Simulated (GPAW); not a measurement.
# Mn2Ge: single point with PBE

The system is Mn2Ge.

```
CELL_PARAMETERS angstrom
3.86216 0.00000 0.00000
1.93108 3.34473 0.00000
1.93108 1.11491 3.15344
ATOMIC_POSITIONS crystal
Ge 0.75000 0.75000 0.75000
Mn 0.25000 0.25000 0.25000
Mn 0.00000 0.00000 0.00000
```

The cell comes from a database or a generator and needn't be the stable form of this composition.

| Item | Value |
| --- | --- |
| Program | GPAW 26.7.0 |
| Task | single point |
| Functional | PBE |
| Potentials or basis | GPAW PAW data sets (gpaw-data 1.2.1) |
| Cutoff | 600 eV |
| Basis | pw |
| k mesh | 8 × 8 × 8 |
| Occupations | fermi-dirac, width 0.05 eV |
| Spin | collinear spin, ferromagnetic start |
| Starting moments | [0.0, 4.0, 4.0] μB |
| Maxiter | 150 |

```yaml
Pressure: 0.5 GPa
Band_gap_on_the_k_mesh: none (metal or under the smearing width)
Net_moment: 0.00 μB per cell
```

Levels at points of the mesh, in eV from the Fermi level:
Spin up:
| k point | band 14 | band 15 | band 16 | band 17 | band 18 | band 19 | band 20 | band 21 |
| --- | --- | --- | --- | --- | --- | --- | --- | --- |
| (0.00, 0.00, 0.00) | -2.25 | -1.04 | -1.04 | -1.04 | 1.19 | 1.19 | 5.23 | 5.23 |
| (0.50, 0.50, 0.00) | -1.93 | -0.97 | -0.97 | -0.66 | -0.37 | 0.65 | 1.12 | 1.12 |
| (0.50, 0.50, 0.50) | -1.78 | -1.60 | 0.07 | 0.07 | 0.70 | 0.70 | 1.07 | 4.47 |
Spin down:
| k point | band 15 | band 16 | band 17 | band 18 | band 19 | band 20 |
| --- | --- | --- | --- | --- | --- | --- |
| (0.00, 0.00, 0.00) | -1.04 | -1.04 | -1.04 | 1.19 | 1.19 | 5.23 |
| (0.50, 0.50, 0.00) | -0.97 | -0.97 | -0.66 | -0.37 | 0.65 | 1.12 |
| (0.50, 0.50, 0.50) | -1.60 | 0.07 | 0.07 | 0.70 | 0.70 | 1.07 |

Wall time 2.3 min on 1 thread of Arm Neoverse V2, with other jobs on the host, peak memory 0.21 GiB.

Caveat: the starting moments collapsed, and a magnetic state may lie lower.
